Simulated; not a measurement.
Wanted: the native input for a run.

| Item | Value |
| --- | --- |
| Task | band structure |
| Functional | LDA |
| Potentials or basis | built-in PAW |
| Cutoff | 420 eV (not typed: the program's choice for these potentials) |
| k mesh | 11 × 11 × 5 |
| Occupations | fermi-dirac, width 0.05 eV |
| Spin | no spin polarisation |
| Path | [["G", "M", "K", "G", "A", "L", "H", "A"], ["L", "M"], ["K", "H"]] |
| Points for each segment of the path | 14 |

TiO:

```
CELL_PARAMETERS angstrom
2.85161 0.00000 0.00000
-1.42580 2.46956 0.00000
0.00000 0.00000 5.56750
ATOMIC_POSITIONS crystal
Ti 0.66667 0.33333 0.75000
Ti 0.33333 0.66667 0.25000
O 0.00000 0.00000 0.50000
O 0.00000 0.00000 0.00000
```

The cell comes from a database or a generator and needn't be the stable form of this composition.

One way to write it, as run:

input.yaml

```yaml
crystal:
  lattice:
    - [2.8516080131, 0.0, 0.0]
    - [-1.4258040066, 2.469564981, 0.0]
    - [0.0, 0.0, 5.567503]
  atoms:
    - { symbol: Ti, position: [0.6666666667, 0.3333333333, 0.75] }
    - { symbol: Ti, position: [0.3333333333, 0.6666666667, 0.25] }
    - { symbol: O, position: [0.0, 0.0, 0.5] }
    - { symbol: O, position: [0.0, 0.0, 0.0] }
hamiltonian:
  xc: lda
  pseudopotentials: { kind: paw }
kpoints:
  mp_grid: { grid: [11, 11, 5] }
  band_path:
    path:
      - [[0.0, 0.0, 0.0], [0.5, 0.0, 0.0], [0.3333333333, 0.3333333333, 0.0], [0.0, 0.0, 0.0], [0.0, 0.0, 0.5], [0.5, 0.0, 0.5], [0.3333333333, 0.3333333333, 0.5], [0.0, 0.0, 0.5]]
      - [[0.5, 0.0, 0.5], [0.5, 0.0, 0.0]]
      - [[0.3333333333, 0.3333333333, 0.0], [0.3333333333, 0.3333333333, 0.5]]
    npoints: 14
scf:
  occupations: { method: fermi_dirac, width: 0.05 }
  n_extra_bands: 10
output:
  forces: true
  stress: true
  eigenvalues: true
  fatbands: true
```

Potentials or basis: built-in PAW.

Command:

```console
$ dft run input.yaml --threads 2 --pin off --max-ram 5632MiB --backend cpu --events-out ev --progress --plain --runs-dir out
```

Results of the run:

| Property | Result |
| --- | --- |
| Pressure | -17.3 GPa |
| Band gap on the k mesh | none (metal or under the smearing width) |

Caveat: the pressure holds a Pulay correction of +0.9 GPa for the finite cutoff; semilocal functionals often make such compounds metallic where correlation or magnetic order opens a gap, which also shifts bond lengths; the PAW data sets come from PBE, with cores solved anew for the run's functional, which leaves a small shift of forces and pressure.

Run time: 2.9 s on 2 threads of Arm Neoverse V2, with other jobs on the host, peak memory 0.33 GiB.
